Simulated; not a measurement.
# SnH2 (quintet): correlated methods under varied settings

What do other methods and options give for SnH2 (quintet) at this geometry, and how long do they take?

Computed with an electronic-structure code, Gaussian basis. Level: the settings change from run to run.

23 further runs of the same task are left out: 7 that didn't finish, 16 set aside as unsound or not needed. Runs told in other sessions of the task aren't counted.

## (1) The geometry

The geometry is a PBE0/def2-TZVP stationary point (not a proven minimum) of the parent state, kept for this charge and spin. No spin-orbit coupling is included. Elements past krypton take def2 core potentials.

3 atoms, charge 0, spin multiplicity 5.

Atoms are counted from 1 here; the program's logs count them from 0.

Bond lengths: Sn1–H2 1.715 Å, Sn1–H3 1.715 Å. Angles: H2–Sn1–H3 119.7°.

## (2) CCSD(T)/def2-SVP

The input, in.yaml:

```yaml
crystal:
  periodic: [false, false, false]
  atoms:
    - {symbol: Sn, position_ang: [0.000000, -0.014391, 0.000000]}
    - {symbol: H, position_ang: [0.000000, 0.847453, -1.482753]}
    - {symbol: H, position_ang: [0.000000, 0.847453, 1.482753]}
basis:
  gaussian: {orbitals: def2-SVP}
magnetization: {spin_polarized: false, initial_magnetization: 4}
hamiltonian: {xc: {name: r2SCAN}}
correlation: {method: ccsd_t, electrons: outside_noble_gas}
```

Command:

```
> dft run in.yaml --threads 1 --pin off --events-out ev --progress --plain --max-ram 2393MiB
```

The program printed (excerpt; [...] marks lines left out):

```text
Functional definition: r2SCAN
  name "r2SCAN"
  cite "Furness, Kaplan, Ning, Perdew & Sun, J. Phys. Chem. Lett. 11, 8208 (2020) doi:10.1021/acs.jpclett.0c02405"
  cite "Furness, Kaplan, Ning, Perdew & Sun, J. Phys. Chem. Lett. 11, 9248 (2020) doi:10.1021/acs.jpclett.0c03077"
  parent r2scan
[...]
444 factors; integrals over basis functions are off by at most 5.0e-4 eV
[...]
mean field -5857.12133384 eV, -215.2452389192 hartree, gradient 9.6e-7 eV, S^2 6.000000; 3 other end points of the search recorded, 0 dependent functions left out
9 core orbitals not correlated: weight in the atoms' cores, before any rotation towards them, 0.997 or more for the frozen orbitals, at most 0.002 for the correlated occupied ones
reference -5828.65905351 eV, -214.1992694097 hartree; 5, 1 occupied and 22, 26 virtual orbitals, 444 factors
second order -1.48346606 eV of doubles, -0.17635765 eV of singles
cycle   1  -1.94266793 eV  change   -2.8e-1 eV  update   5.0e-2
[...]
cycle   9  -2.07668315 eV  change   -4.5e-6 eV  update   6.7e-6
perturbative correction -0.05015704 eV, -0.0018432371 hartree
Total energy: -5830.78589370 eV, -214.2774293447 hartree
```

It took 5.5 s on 1 thread of Arm Neoverse V1, shared host.

From the report: correlation -2.1268 eV; T1 0.023; largest double amplitude 0.11. The orbitals are Kohn-Sham ones, so correlation energy and T1 don't compare with those on Hartree-Fock orbitals.

## (3) BCCD on ROHF/def2-SVPD

in.yaml, as its differences from that of step 2:

```diff
@@ -7,5 +7,6 @@
 basis:
-  gaussian: {orbitals: def2-SVP}
+  gaussian: {orbitals: def2-SVPD}
 magnetization: {spin_polarized: false, initial_magnetization: 4}
-hamiltonian: {xc: {name: r2SCAN}}
-correlation: {method: ccsd_t, electrons: outside_noble_gas}
+correlation: {method: bccd, electrons: outside_noble_gas}
+scf: {lower_state_search: off}
+output: {forces: true}
```

The command is unchanged.

The program printed (excerpt; [...] marks lines left out):

```text
Functional definition: HF
  name "HF"
  cite "Fock, Z. Phys. 61, 126 (1930) doi:10.1007/BF01340294"
  parent pbe
[...]
584 factors; integrals over basis functions are off by at most 2.8e-4 eV
[...]
mean field -5829.07983661 eV, -214.2147329032 hartree, gradient 2.8e-6 eV, S^2 6.000000; 0 other end points of the search recorded, 0 dependent functions left out
9 core orbitals not correlated: weight in the atoms' cores, before any rotation towards them, 0.997 or more for the frozen orbitals, at most 0.003 for the correlated occupied ones
reference -5829.07983661 eV, -214.2147329032 hartree; 5, 1 occupied and 34, 38 virtual orbitals, 584 factors
second order -1.53626953 eV of doubles, -0.07976436 eV of singles
cycle   1  -1.94421325 eV  change   -3.3e-1 eV  update   5.8e-2
[...]
cycle  14  -2.09767952 eV  change    3.6e-8 eV  update   3.2e-7
[...]
Total energy: -5831.17751613 eV, -214.2918212038 hartree
Atom 0 at     0.000000    -0.014391     0.000000 Å, force     0.000000    -2.297850     0.000000 eV/Å
Atom 1 at     0.000000     0.847453    -1.482753 Å, force    -0.000000     1.148925    -4.150847 eV/Å
Atom 2 at     0.000000     0.847453     1.482753 Å, force    -0.000000     1.148925     4.150847 eV/Å
Dipole moment:    -0.000000    -0.008371    -0.000000 e Å
Checks for a lower state left out: starts, cluster_reference, orbital_swaps, neighbouring_geometries, increment
```

Run time: 3.4 s. Hardware: 1 thread of Arm Neoverse V1, shared host.

From the report: correlation -2.0977 eV; largest double amplitude 0.09.

## (4) BCCD(T)/def2-mTZVP

The input, in.yaml:

```yaml
crystal:
  periodic: [false, false, false]
  atoms:
    - {symbol: Sn, position_ang: [0.000000, -0.014391, 0.000000]}
    - {symbol: H, position_ang: [0.000000, 0.847453, -1.482753]}
    - {symbol: H, position_ang: [0.000000, 0.847453, 1.482753]}
basis:
  gaussian: {orbitals: def2-mTZVP}
magnetization: {spin_polarized: true, initial_magnetization: 4}
hamiltonian: {xc: {name: B3LYP}}
correlation: {method: bccd_t, electrons: all}
```

Launched as before.

The program printed (excerpt; [...] marks lines left out):

```text
Functional definition: B3LYP
  name "B3LYP"
  cite "Stephens, Devlin, Chabalowski & Frisch, J. Phys. Chem. 98, 11623 (1994) doi:10.1021/j100096a001"
  cite "Becke, Phys. Rev. A 38, 3098 (1988) doi:10.1103/PhysRevA.38.3098"
  cite "Lee, Yang & Parr, Phys. Rev. B 37, 785 (1988) doi:10.1103/PhysRevB.37.785"
  cite "Vosko, Wilk & Nusair, Can. J. Phys. 58, 1200 (1980) doi:10.1139/p80-159"
[...]
504 factors; integrals over basis functions are off by at most 2.2e-4 eV
[...]
mean field -5856.98555965 eV, -215.2402493096 hartree, gradient 7.0e-7 eV, S^2 6.003067; 0 other end points of the search recorded, 0 dependent functions left out
reference -5828.84545809 eV, -214.2061196516 hartree; 14, 10 occupied and 28, 32 virtual orbitals, 504 factors
second order -4.19527381 eV of doubles, -0.23793678 eV of singles
cycle   1  -4.44202312 eV  change   -1.0e-2 eV  update   6.0e-2
[...]
cycle  10  -4.64173237 eV  change   -4.9e-6 eV  update   8.6e-6
perturbative correction -0.14357655 eV, -0.0052763407 hartree
Total energy: -5833.63076701 eV, -214.3819765107 hartree
```

Wall time 3.6 s (1 thread of Arm Neoverse V1, shared host).

From the report: ⟨S²⟩ of the determinant 6.003 (pure quintet: 6.00); correlation -4.7853 eV; largest double amplitude 0.09.

## (5) CCSD(T) on UHF/def2-SVPD

in.yaml, as its differences from that of step 4:

```diff
@@ -7,5 +7,4 @@
 basis:
-  gaussian: {orbitals: def2-mTZVP}
+  gaussian: {orbitals: def2-SVPD, point_charges: [{charge: -0.50, position_ang: [3.648, -0.830, -0.276]}]}
 magnetization: {spin_polarized: true, initial_magnetization: 4}
-hamiltonian: {xc: {name: B3LYP}}
-correlation: {method: bccd_t, electrons: all}
+correlation: {method: ccsd_t, electrons: outside_noble_gas, diis_vectors: 4}
```

The command is unchanged.

The program printed (excerpt; [...] marks lines left out):

```text
Functional definition: HF
  name "HF"
  cite "Fock, Z. Phys. 61, 126 (1930) doi:10.1007/BF01340294"
  parent pbe
[...]
584 factors; integrals over basis functions are off by at most 2.9e-4 eV
[...]
mean field -5829.26048144 eV, -214.2213714784 hartree, gradient 1.8e-6 eV, S^2 6.011154; 7 other end points of the search recorded, 0 dependent functions left out
determinant -5829.26048144 eV, -214.2213714784 hartree, with singles and doubles -5831.26470518 eV, -214.2950253423 hartree
determinant -5828.15585980 eV, -214.1807773818 hartree, with singles and doubles -5830.06127382 eV, -214.2508000556 hartree
determinant -5827.26551917 eV, -214.1480579672 hartree, with singles and doubles -5829.24197259 eV, -214.2206912904 hartree
determinant -5826.14151128 eV, -214.1067514390 hartree, with singles and doubles -5828.03994823 eV, -214.1765177101 hartree
9 core orbitals not correlated: weight in the atoms' cores, before any rotation towards them, 0.997 or more for the frozen orbitals, at most 0.003 for the correlated occupied ones
reference -5829.26048144 eV, -214.2213714784 hartree; 5, 1 occupied and 34, 38 virtual orbitals, 584 factors
second order -1.49799462 eV of doubles, -0.00000000 eV of singles
cycle   1  -2.00101362 eV  change   -1.1e-1 eV  update   1.7e-2
[...]
cycle  10  -2.01179631 eV  change    2.0e-6 eV  update   5.0e-6
perturbative correction -0.06447647 eV, -0.0023694665 hartree
Total energy: -5831.33675422 eV, -214.2976730956 hartree
```

Run time: 2.7 s. Hardware: 1 thread of Arm Neoverse V1, shared host.

From the report: ⟨S²⟩ of the determinant 6.011 (pure quintet: 6.00); correlation -2.0763 eV; T1 0.029; largest double amplitude 0.09.

## (6) BCCD on UHF/def2-TZVP

The input, in.yaml:

```yaml
crystal:
  periodic: [false, false, false]
  atoms:
    - {symbol: Sn, position_ang: [0.000000, -0.014391, 0.000000]}
    - {symbol: H, position_ang: [0.000000, 0.847453, -1.482753]}
    - {symbol: H, position_ang: [0.000000, 0.847453, 1.482753]}
basis:
  gaussian: {orbitals: def2-TZVP}
magnetization: {spin_polarized: true, initial_magnetization: 4}
correlation: {method: bccd, electrons: outside_noble_gas, diis_vectors: 1}
scf: {omitted_lower_state_checks: [cluster_reference]}
```

The command is unchanged.

The program printed (excerpt; [...] marks lines left out):

```text
Functional definition: HF
  name "HF"
  cite "Fock, Z. Phys. 61, 126 (1930) doi:10.1007/BF01340294"
  parent pbe
[...]
582 factors; integrals over basis functions are off by at most 5.5e-4 eV
[...]
mean field -5829.37159885 eV, -214.2254549676 hartree, gradient 2.6e-6 eV, S^2 6.010826; 2 other end points of the search recorded, 0 dependent functions left out
9 core orbitals not correlated: weight in the atoms' cores, before any rotation towards them, 0.996 or more for the frozen orbitals, at most 0.003 for the correlated occupied ones
reference -5829.37159885 eV, -214.2254549676 hartree; 5, 1 occupied and 48, 52 virtual orbitals, 582 factors
second order -1.66684865 eV of doubles, -0.00000000 eV of singles
cycle   1  -1.98605729 eV  change   -3.2e-1 eV  update   5.6e-2
[...]
cycle  17  -2.14683326 eV  change   -3.2e-6 eV  update   3.9e-6
Total energy: -5831.51843210 eV, -214.3043496346 hartree
Checks for a lower state left out: cluster_reference
```

It took 2.3 s on 1 thread of Arm Neoverse V1, shared host.

From the report: ⟨S²⟩ of the determinant 6.011 (pure quintet: 6.00); correlation -2.1468 eV; largest double amplitude 0.08.

## (7) CISD/def2-TZVPP

The input, in.yaml:

```yaml
crystal:
  periodic: [false, false, false]
  atoms:
    - {symbol: Sn, position_ang: [0.000000, -0.014391, 0.000000]}
    - {symbol: H, position_ang: [0.000000, 0.847453, -1.482753]}
    - {symbol: H, position_ang: [0.000000, 0.847453, 1.482753]}
basis:
  gaussian: {orbitals: def2-TZVPP}
magnetization: {spin_polarized: false, initial_magnetization: 4}
correlation: {active_space: {ras: {orbitals: [1, 4, 64], electrons: 6, max_holes: 2, max_particles: 2}, fixed_orbitals: true}}
output: {forces: true}
```

Same command.

The program printed (excerpt; [...] marks lines left out):

```text
Functional definition: HF
  name "HF"
  cite "Fock, Z. Phys. 61, 126 (1930) doi:10.1007/BF01340294"
  parent pbe
[...]
622 factors; integrals over basis functions are off by at most 7.7e-4 eV
[...]
mean field -5829.24973064 eV, -214.2209763936 hartree, gradient 5.4e-6 eV, S^2 6.000000; 2 other end points of the search recorded, 0 dependent functions left out
reference -5829.24973064 eV, -214.2209763936 hartree; 14, 10 occupied and 64, 68 virtual orbitals, 622 factors
state -5831.60821378 eV, -214.3076490503 hartree
[...]
Total energy: -5831.60821378 eV, -214.3076490503 hartree
Atom 0 at     0.000000    -0.014391     0.000000 Å, force    -0.000000    -2.066773     0.000000 eV/Å
Atom 1 at     0.000000     0.847453    -1.482753 Å, force     0.000000     1.033387    -4.176807 eV/Å
Atom 2 at     0.000000     0.847453     1.482753 Å, force    -0.000000     1.033387     4.176807 eV/Å
Dipole moment:     0.000000    -0.048753     0.000000 e Å
```

Wall time 17 s (1 thread of Arm Neoverse V1, shared host); peak memory 0.85 GiB.

From the report: 31,615 determinants.

## (8) CASSCF(12,9)/def2-SVP

The input, in.yaml:

```yaml
crystal:
  periodic: [false, false, false]
  atoms:
    - {symbol: Sn, position_ang: [0.000000, -0.014391, 0.000000]}
    - {symbol: H, position_ang: [0.000000, 0.847453, -1.482753]}
    - {symbol: H, position_ang: [0.000000, 0.847453, 1.482753]}
basis:
  gaussian: {orbitals: def2-SVP}
magnetization: {spin_polarized: false, initial_magnetization: 4}
correlation: {active_space: {window: {electrons: 12, orbitals: 9}, states: [{multiplicity: 5, weights: [1, 1, 1]}]}}
scf: {lower_state_search: off}
output: {forces: true}
```

Same command.

The program printed (excerpt; [...] marks lines left out):

```text
Functional definition: HF
  name "HF"
  cite "Fock, Z. Phys. 61, 126 (1930) doi:10.1007/BF01340294"
  parent pbe
[...]
766 factors; integrals over basis functions are off by at most 1.7e-7 eV
[...]
mean field -5828.93345849 eV, -214.2093536067 hartree, gradient 1.5e-6 eV, S^2 6.000000; 0 other end points of the search recorded, 0 dependent functions left out
reference -5828.93345849 eV, -214.2093536067 hartree; 14, 10 occupied and 22, 26 virtual orbitals, 766 factors
state -5829.32304214 eV, -214.2236705415 hartree
state -5828.10841169 eV, -214.1790336958 hartree
state -5825.86951985 eV, -214.0967559384 hartree
[...]
Total energy: -5827.76699123 eV, -214.1664867252 hartree
Atom 0 at     0.000000    -0.014391     0.000000 Å, force    -0.000000    -4.156973     0.000000 eV/Å
Atom 1 at     0.000000     0.847453    -1.482753 Å, force     0.000000     2.078486    -4.120605 eV/Å
Atom 2 at     0.000000     0.847453     1.482753 Å, force    -0.000000     2.078486     4.120605 eV/Å
Dipole moment:     0.000000     0.140714     0.000000 e Å
Checks for a lower state left out: stability, starts, cluster_reference, orbital_swaps, neighbouring_geometries, increment
```

It took 5.5 s on 1 thread of Arm Neoverse V1, shared host.

From the report: 1,134 determinants; active occupations (of the averaged states) 2.00, 2.00, 2.00, 1.69, 1.26, 1.00, 0.94, 0.67, 0.43.

## (9) NEVPT2(6,6)/def2-mTZVP

The input, in.yaml:

```yaml
crystal:
  periodic: [false, false, false]
  atoms:
    - {symbol: Sn, position_ang: [0.000000, -0.014391, 0.000000]}
    - {symbol: H, position_ang: [0.000000, 0.847453, -1.482753]}
    - {symbol: H, position_ang: [0.000000, 0.847453, 1.482753]}
basis:
  gaussian: {orbitals: def2-mTZVP}
magnetization: {spin_polarized: false, initial_magnetization: 4}
correlation: {method: sc_nevpt2, electrons: outside_noble_gas, active_space: {window: {electrons: 6, orbitals: 6}}}
scf: {lower_state_search: light}
output: {forces: true}
```

Launched as before.

The program printed (excerpt; [...] marks lines left out):

```text
Functional definition: HF
  name "HF"
  cite "Fock, Z. Phys. 61, 126 (1930) doi:10.1007/BF01340294"
  parent pbe
[...]
504 factors; integrals over basis functions are off by at most 2.2e-4 eV
[...]
mean field -5829.02371429 eV, -214.2126704458 hartree, gradient 4.9e-6 eV, S^2 6.000000; 2 other end points of the search recorded, 0 dependent functions left out
reference -5829.02371429 eV, -214.2126704458 hartree; 14, 10 occupied and 28, 32 virtual orbitals, 504 factors
state -5829.56354936 eV, -214.2325090190 hartree
state -5829.56354936 eV, -214.2325090190 hartree; corrected -5830.62768022 eV, -214.2716151067 hartree
[...]
Total energy: -5830.62768022 eV, -214.2716151067 hartree
Atom 0 at     0.000000    -0.014391     0.000000 Å, force     0.000000    -2.314913     0.000000 eV/Å
Atom 1 at     0.000000     0.847453    -1.482753 Å, force    -0.000000     1.157457    -4.485969 eV/Å
Atom 2 at     0.000000     0.847453     1.482753 Å, force     0.000000     1.157457     4.485969 eV/Å
Dipole moment:    -0.000000    -0.050237    -0.000000 e Å
```

It took 1.5 s on 1 thread of Arm Neoverse V1, shared host.

From the report: 12 determinants; active occupations 1.95, 1.03, 1.00, 1.00, 0.97, 0.05.

## (10) CCSD(T) on ROHF/def2-TZVP

The input, in.yaml:

```yaml
crystal:
  periodic: [false, false, false]
  atoms:
    - {symbol: Sn, position_ang: [0.000000, -0.014391, 0.000000]}
    - {symbol: H, position_ang: [0.000000, 0.847453, -1.482753]}
    - {symbol: H, position_ang: [0.000000, 0.847453, 1.482753]}
basis:
  gaussian: {orbitals: def2-TZVP}
magnetization: {spin_polarized: false, initial_magnetization: 4}
correlation: {method: ccsd_t, electrons: outside_noble_gas}
```

Same command.

The program printed (excerpt; [...] marks lines left out):

```text
Functional definition: HF
  name "HF"
  cite "Fock, Z. Phys. 61, 126 (1930) doi:10.1007/BF01340294"
  parent pbe
[...]
582 factors; integrals over basis functions are off by at most 5.5e-4 eV
[...]
mean field -5829.22487488 eV, -214.2200629614 hartree, gradient 1.2e-6 eV, S^2 6.000000; 3 other end points of the search recorded, 0 dependent functions left out
determinant -5829.22487488 eV, -214.2200629614 hartree, with singles and doubles -5831.51071915 eV, -214.3040661888 hartree
determinant -5827.75989540 eV, -214.1662259585 hartree, with singles and doubles -5830.24526962 eV, -214.2575617763 hartree
9 core orbitals not correlated: weight in the atoms' cores, before any rotation towards them, 0.997 or more for the frozen orbitals, at most 0.003 for the correlated occupied ones
reference -5829.22487488 eV, -214.2200629614 hartree; 5, 1 occupied and 48, 52 virtual orbitals, 582 factors
second order -1.72469923 eV of doubles, -0.07987029 eV of singles
cycle   1  -2.25217986 eV  change   -1.9e-1 eV  update   1.8e-2
[...]
cycle  10  -2.26359946 eV  change    1.9e-6 eV  update   1.4e-6
perturbative correction -0.07989312 eV, -0.0029360180 hartree
Total energy: -5831.56836746 eV, -214.3061847253 hartree
```

Run time: 2.7 s. Hardware: 1 thread of Arm Neoverse V1, shared host.

From the report: correlation -2.3435 eV; T1 0.024; largest double amplitude 0.08.

## (11) All runs side by side

```csv
level,correlated,functions,energy (eV),time
CCSD(T)/def2-SVP (on r2SCAN orbitals),outside noble gas,36,-5830.7859,5.5 s
BCCD on ROHF/def2-SVPD,outside noble gas,48,-5831.1775,3.4 s
BCCD(T)/def2-mTZVP (on B3LYP orbitals),all,42,-5833.6308,3.6 s
CCSD(T) on UHF/def2-SVPD (beside a point charge),outside noble gas,48,-5831.3368,2.7 s
BCCD on UHF/def2-TZVP,outside noble gas,62,-5831.5184,2.3 s
CISD/def2-TZVPP,outside noble gas,78,-5831.6082,17 s
"CASSCF(12,9)/def2-SVP (mean of several states)",,36,-5827.7670,5.5 s
"NEVPT2(6,6)/def2-mTZVP",outside noble gas,42,-5830.6277,1.5 s
CCSD(T) on ROHF/def2-TZVP,outside noble gas,62,-5831.5684,2.7 s
```

## (12) Outcome

| quantity | value |
| --- | --- |
| runs | 9 |
| quickest | NEVPT2(6,6)/def2-mTZVP, 1.5 s |
| slowest | CISD/def2-TZVPP, 17 s |

Total energies in different bases, with other cores or another treatment of relativity can't be set against each other. CISD/def2-TZVPP took 11 times as long as NEVPT2(6,6)/def2-mTZVP; the jobs differ in more than the method.
